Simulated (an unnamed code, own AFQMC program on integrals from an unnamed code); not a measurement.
# ZrSi (singlet): quantum Monte Carlo beside coupled cluster at distance Zr1–Si2 = 3.670 Å, def2-SVP

Aim: compute ZrSi (singlet) with auxiliary-field quantum Monte Carlo on the same integrals as coupled cluster, and set the energies side by side.

Program: unnamed code, Gaussian basis, and an in-house AFQMC program on its integrals; all values are calculated. Level of theory: def2-SVP, frozen cores. These are calculated values, not measurements.

Plan: PBE (unrestricted); r2SCAN (unrestricted); PBE0 (unrestricted); B3LYP (unrestricted); B2PLYP (unrestricted); CCSD(T) on RHF; CCSDT(Q) on RHF; UHF; CCSD(T) on UHF; CCSDT(Q) on UHF; Phaseless AFQMC, CISD trial on UHF.

20 further runs of the same task are left out: 20 that didn't finish. Runs told in other sessions of the task aren't counted.

## Step 1: The system

The geometry derives from a PBE0/def2-TZVP stationary point (not a proven minimum). One bond is set to the value named and the two fragments are kept rigid. No spin-orbit coupling is included. Elements past krypton take def2 core potentials.

2 atoms, charge 0, spin multiplicity 1.

Atoms are counted from 1 here; the program's logs count them from 0.

No contacts short enough for the rule that draws bonds.

## Step 2: PBE (unrestricted)

Contents of in.yaml:

```yaml
crystal:
  periodic: [false, false, false]
  atoms:
    - {symbol: Zr, position_ang: [0.000000, 0.000000, 0.000000]}
    - {symbol: Si, position_ang: [0.000000, 0.000000, 3.670000]}
basis:
  gaussian: {orbitals: def2-SVP}
magnetization: {spin_polarized: true, initial_magnetization: 0}
hamiltonian: {xc: {name: PBE}}
output: {orbitals: {seedname: orbitals}}
```

The run is started by

```bash
> dft run in.yaml --threads 1 --pin off --events-out ev --progress --plain --max-ram 1382MiB
```

The log of the run, cut to the lines that bear on the results:

```text
Functional definition: PBE
  name "PBE"
  cite "Perdew, Burke & Ernzerhof, Phys. Rev. Lett. 77, 3865 (1996) doi:10.1103/PhysRevLett.77.3865"
  parent pbe
[...]
474 factors; their error is unknown
[...]
mean field -9144.53176410 eV, -336.0553439445 hartree, gradient 2.2e-6 eV, S^2 2.163491; 35 other end points of the search recorded, 0 dependent functions left out
reference -9144.53180084 eV, -336.0553452945 hartree; 13, 13 occupied and 36, 36 virtual orbitals, 474 factors
Total energy: -9144.53180084 eV, -336.0553452945 hartree
```

Run time: 53 s. Hardware: 1 thread of Intel Xeon Platinum 8488C (Sapphire Rapids), shared host.

From the report: ⟨S²⟩ of the determinant 2.163 (pure singlet: 0.00). The determinant of PBE (⟨S²⟩ 2.16) is far from a pure spin state, so its energy mixes those of several spin states; that is harmless only where they are near-degenerate.

## Step 3: r2SCAN (unrestricted)

in.yaml: that of step 2 with these lines changed.

```diff
@@ -8,3 +8,2 @@
 magnetization: {spin_polarized: true, initial_magnetization: 0}
-hamiltonian: {xc: {name: PBE}}
-output: {orbitals: {seedname: orbitals}}
+hamiltonian: {xc: {name: r2SCAN}}
```

Same command.

The log of the run, cut to the lines that bear on the results:

```text
Functional definition: r2SCAN
  name "r2SCAN"
  cite "Furness, Kaplan, Ning, Perdew & Sun, J. Phys. Chem. Lett. 11, 8208 (2020) doi:10.1021/acs.jpclett.0c02405"
  cite "Furness, Kaplan, Ning, Perdew & Sun, J. Phys. Chem. Lett. 11, 9248 (2020) doi:10.1021/acs.jpclett.0c03077"
  parent r2scan
[...]
474 factors; their error is unknown
[...]
mean field -9148.10155463 eV, -336.1865313269 hartree, gradient 2.2e-6 eV, S^2 2.686623; 33 other end points of the search recorded, 0 dependent functions left out
reference -9148.10158328 eV, -336.1865323797 hartree; 13, 13 occupied and 36, 36 virtual orbitals, 474 factors
Total energy: -9148.10158328 eV, -336.1865323797 hartree
```

Wall time 1.9 min (1 thread of Intel Xeon Platinum 8488C (Sapphire Rapids), shared host).

From the report: ⟨S²⟩ of the determinant 2.687 (pure singlet: 0.00). The determinant of r2SCAN (⟨S²⟩ 2.69) is far from a pure spin state, so its energy mixes those of several spin states; that is harmless only where they are near-degenerate.

## Step 4: PBE0 (unrestricted)

in.yaml: that of step 3 with these lines changed.

```diff
@@ -8,2 +8,3 @@
 magnetization: {spin_polarized: true, initial_magnetization: 0}
-hamiltonian: {xc: {name: r2SCAN}}
+hamiltonian: {xc: {name: PBE0}}
+output: {orbitals: {seedname: orbitals}}
```

Same command.

The log of the run, cut to the lines that bear on the results:

```text
Functional definition: PBE0
  name "PBE0"
  cite "Adamo & Barone, J. Chem. Phys. 110, 6158 (1999) doi:10.1063/1.478522"
  cite "Perdew, Burke & Ernzerhof, Phys. Rev. Lett. 77, 3865 (1996) doi:10.1103/PhysRevLett.77.3865"
  parent pbe
[...]
496 factors; integrals over basis functions are off by at most 2.2e-4 eV
[...]
mean field -9144.57812842 eV, -336.0570478018 hartree, gradient 9.7e-6 eV, S^2 2.523286; 37 other end points of the search recorded, 0 dependent functions left out
reference -9144.57815636 eV, -336.0570488286 hartree; 13, 13 occupied and 36, 36 virtual orbitals, 496 factors
Total energy: -9144.57815636 eV, -336.0570488286 hartree
```

It took 91 s on 1 thread of Intel Xeon Platinum 8488C (Sapphire Rapids), shared host.

From the report: ⟨S²⟩ of the determinant 2.523 (pure singlet: 0.00). The determinant of PBE0 (⟨S²⟩ 2.52) is far from a pure spin state, so its energy mixes those of several spin states; that is harmless only where they are near-degenerate.

## Step 5: B3LYP (unrestricted)

in.yaml: that of step 4 with these lines changed.

```diff
@@ -8,3 +8,2 @@
 magnetization: {spin_polarized: true, initial_magnetization: 0}
-hamiltonian: {xc: {name: PBE0}}
-output: {orbitals: {seedname: orbitals}}
+hamiltonian: {xc: {name: B3LYP}}
```

The command is unchanged.

The log of the run, cut to the lines that bear on the results:

```text
Functional definition: B3LYP
  name "B3LYP"
  cite "Stephens, Devlin, Chabalowski & Frisch, J. Phys. Chem. 98, 11623 (1994) doi:10.1021/j100096a001"
  cite "Becke, Phys. Rev. A 38, 3098 (1988) doi:10.1103/PhysRevA.38.3098"
  cite "Lee, Yang & Parr, Phys. Rev. B 37, 785 (1988) doi:10.1103/PhysRevB.37.785"
  cite "Vosko, Wilk & Nusair, Can. J. Phys. 58, 1200 (1980) doi:10.1139/p80-159"
[...]
496 factors; integrals over basis functions are off by at most 2.2e-4 eV
[...]
mean field -9149.21865318 eV, -336.2275839414 hartree, gradient 8.1e-6 eV, S^2 2.108581; 32 other end points of the search recorded, 0 dependent functions left out
reference -9149.21884707 eV, -336.2275910665 hartree; 13, 13 occupied and 36, 36 virtual orbitals, 496 factors
Total energy: -9149.21884707 eV, -336.2275910665 hartree
```

It took 94 s on 1 thread of Intel Xeon Platinum 8488C (Sapphire Rapids), shared host.

From the report: ⟨S²⟩ of the determinant 2.109 (pure singlet: 0.00). The determinant of B3LYP (⟨S²⟩ 2.11) is far from a pure spin state, so its energy mixes those of several spin states; that is harmless only where they are near-degenerate.

## Step 6: B2PLYP (unrestricted)

in.yaml: that of step 5 with these lines changed.

```diff
@@ -8,2 +8,3 @@
 magnetization: {spin_polarized: true, initial_magnetization: 0}
-hamiltonian: {xc: {name: B3LYP}}
+hamiltonian: {xc: {name: B2PLYP}}
+correlation: {electrons: outside_noble_gas}
```

Same command.

The log of the run, cut to the lines that bear on the results:

```text
Functional definition: B2PLYP
  name "B2PLYP"
  cite "Grimme, J. Chem. Phys. 124, 034108 (2006) doi:10.1063/1.2148954"
  cite "Becke, Phys. Rev. A 38, 3098 (1988) doi:10.1103/PhysRevA.38.3098"
  cite "Lee, Yang & Parr, Phys. Rev. B 37, 785 (1988) doi:10.1103/PhysRevB.37.785"
[...]
496 factors; integrals over basis functions are off by at most 2.2e-4 eV
[...]
mean field -9139.59022540 eV, -335.8737457466 hartree, gradient 5.6e-6 eV, S^2 2.435000; 22 other end points of the search recorded, 0 dependent functions left out
9 core orbitals not correlated: weight in the atoms' cores, before any rotation towards them, 1.000 or more for the frozen orbitals, at most 0.000 for the correlated occupied ones
reference -9139.59034724 eV, -335.8737502241 hartree; 4, 4 occupied and 36, 36 virtual orbitals, 496 factors
second order -2.90852608 eV of doubles, -0.00000000 eV of singles
Total energy: -9140.37564928 eV, -335.9026095419 hartree
```

It took 2.1 min on 1 thread of Intel Xeon Platinum 8488C (Sapphire Rapids), shared host.

From the report: ⟨S²⟩ of the determinant 2.435 (pure singlet: 0.00). The determinant of B2PLYP (⟨S²⟩ 2.44) is far from a pure spin state, so its energy mixes those of several spin states; that is harmless only where they are near-degenerate.

## Step 7: CCSD(T) on RHF

Contents of in.yaml:

```yaml
crystal:
  periodic: [false, false, false]
  atoms:
    - {symbol: Zr, position_ang: [0.000000, 0.000000, 0.000000]}
    - {symbol: Si, position_ang: [0.000000, 0.000000, 3.670000]}
basis:
  gaussian: {orbitals: def2-SVP}
magnetization: {spin_polarized: false}
correlation: {method: ccsd_t, electrons: outside_noble_gas, hamiltonian_folder: ham}
```

The command is unchanged.

The log of the run, cut to the lines that bear on the results:

```text
Functional definition: HF
  name "HF"
  cite "Fock, Z. Phys. 61, 126 (1930) doi:10.1007/BF01340294"
  parent pbe
[...]
496 factors; integrals over basis functions are off by at most 2.2e-4 eV
[...]
mean field -9117.82453927 eV, -335.0738715346 hartree, gradient 4.6e-6 eV, S^2 0.000000; 29 other end points of the search recorded, 0 dependent functions left out; unrestricted orbitals would lower it
[...]
determinant -9117.82453927 eV, -335.0738715346 hartree, with singles and doubles -9122.24009314 eV, -335.2361401465 hartree
determinant -9117.72454971 eV, -335.0701969861 hartree, with singles and doubles -9122.01472211 eV, -335.2278579139 hartree
determinant -9117.72450935 eV, -335.0701955029 hartree, with singles and doubles -9122.01193460 eV, -335.2277554748 hartree
determinant -9117.72399848 eV, -335.0701767289 hartree, with singles and doubles -9122.02026469 eV, -335.2280616001 hartree
[...]
determinant -9115.14912716 eV, -334.9755519530 hartree, with singles and doubles -9122.13735990 eV, -335.2323647694 hartree
determinant -9115.14912716 eV, -334.9755519530 hartree, with singles and doubles -9123.27681218 eV, -335.2742388684 hartree
unrestricted determinant -9121.50170701 eV, -335.2090049567 hartree, S^2 2.7591
9 core orbitals not correlated: weight in the atoms' cores, before any rotation towards them, 1.000 or more for the frozen orbitals, at most 0.000 for the correlated occupied ones
reference -9115.14912716 eV, -334.9755519530 hartree; 4, 4 occupied and 36, 36 virtual orbitals, 496 factors
second order -9.65685210 eV of doubles, -0.00000000 eV of singles
cycle   1  -1.93598356 eV  change     7.7e0 eV  update   9.8e-1
[...]
cycle  28  -8.12764690 eV  change    6.9e-6 eV  update   4.9e-6
perturbative correction -2.34641841 eV, -0.0862292860 hartree
WARN: the results are in doubt because among natural orbitals full CI differs from the method by +2.237 eV
Total energy: -9125.62319247 eV, -335.3604667536 hartree
In doubt: among natural orbitals full CI differs from the method by +2.237 eV
```

Run time: 25 s. Hardware: 1 thread of Intel Xeon Platinum 8488C (Sapphire Rapids), shared host.

From the report: correlation -10.4741 eV; T1 0.115; largest double amplitude 0.31. Mind the lines of doubt at the end of the log.

This run also writes the integrals to the folder ham.

## Step 8: CCSDT(Q) on RHF

in.yaml: that of step 7 with these lines changed.

```diff
@@ -8,2 +8,2 @@
 magnetization: {spin_polarized: false}
-correlation: {method: ccsd_t, electrons: outside_noble_gas, hamiltonian_folder: ham}
+correlation: {method: ccsdt_q, electrons: outside_noble_gas}
```

Same command.

The log of the run, cut to the lines that bear on the results:

```text
Functional definition: HF
  name "HF"
  cite "Fock, Z. Phys. 61, 126 (1930) doi:10.1007/BF01340294"
  parent pbe
[...]
786 factors; integrals over basis functions are off by at most 1.6e-7 eV
[...]
mean field -9117.82454967 eV, -335.0738719168 hartree, gradient 2.1e-6 eV, S^2 0.000000; 29 other end points of the search recorded, 0 dependent functions left out; unrestricted orbitals would lower it
[...]
determinant -9117.82454967 eV, -335.0738719168 hartree, with singles and doubles -9122.24010550 eV, -335.2361406007 hartree
determinant -9117.72457149 eV, -335.0701977866 hartree, with singles and doubles -9122.01473445 eV, -335.2278583673 hartree
determinant -9117.72453125 eV, -335.0701963078 hartree, with singles and doubles -9122.01195880 eV, -335.2277563640 hartree
determinant -9117.72402197 eV, -335.0701775922 hartree, with singles and doubles -9122.02029888 eV, -335.2280628564 hartree
[...]
determinant -9115.14915683 eV, -334.9755530434 hartree, with singles and doubles -9122.04911473 eV, -335.2291218195 hartree
determinant -9115.14915683 eV, -334.9755530434 hartree, with singles and doubles -9123.27673621 eV, -335.2742360768 hartree
[...]
unrestricted determinant -9121.50172351 eV, -335.2090055632 hartree, S^2 2.7591
9 core orbitals not correlated: weight in the atoms' cores, before any rotation towards them, 1.000 or more for the frozen orbitals, at most 0.000 for the correlated occupied ones
reference -9115.14915683 eV, -334.9755530434 hartree; 4, 4 occupied and 36, 36 virtual orbitals, 786 factors
second order -9.65688285 eV of doubles, -0.00000000 eV of singles
cycle   1  -5.87544686 eV  change    6.5e-1 eV  update   3.0e-1
[...]
cycle  66  -9.86753401 eV  change    4.1e-7 eV  update   5.5e-7
perturbative correction 1.99120133 eV, 0.0731752991 hartree
WARN: the results are in doubt because among natural orbitals full CI differs from the method by -1.777 eV
Total energy: -9123.02548951 eV, -335.2650029308 hartree
In doubt: among natural orbitals full CI differs from the method by -1.777 eV
```

Run time: 58 s. Hardware: 1 thread of Intel Xeon Platinum 8488C (Sapphire Rapids), shared host; peak memory 0.31 GiB.

From the report: correlation -7.8763 eV; T1 0.141; largest double amplitude 0.79. The program marks this result as in doubt; its last lines say why.

(Continued in part 2 of 2.)
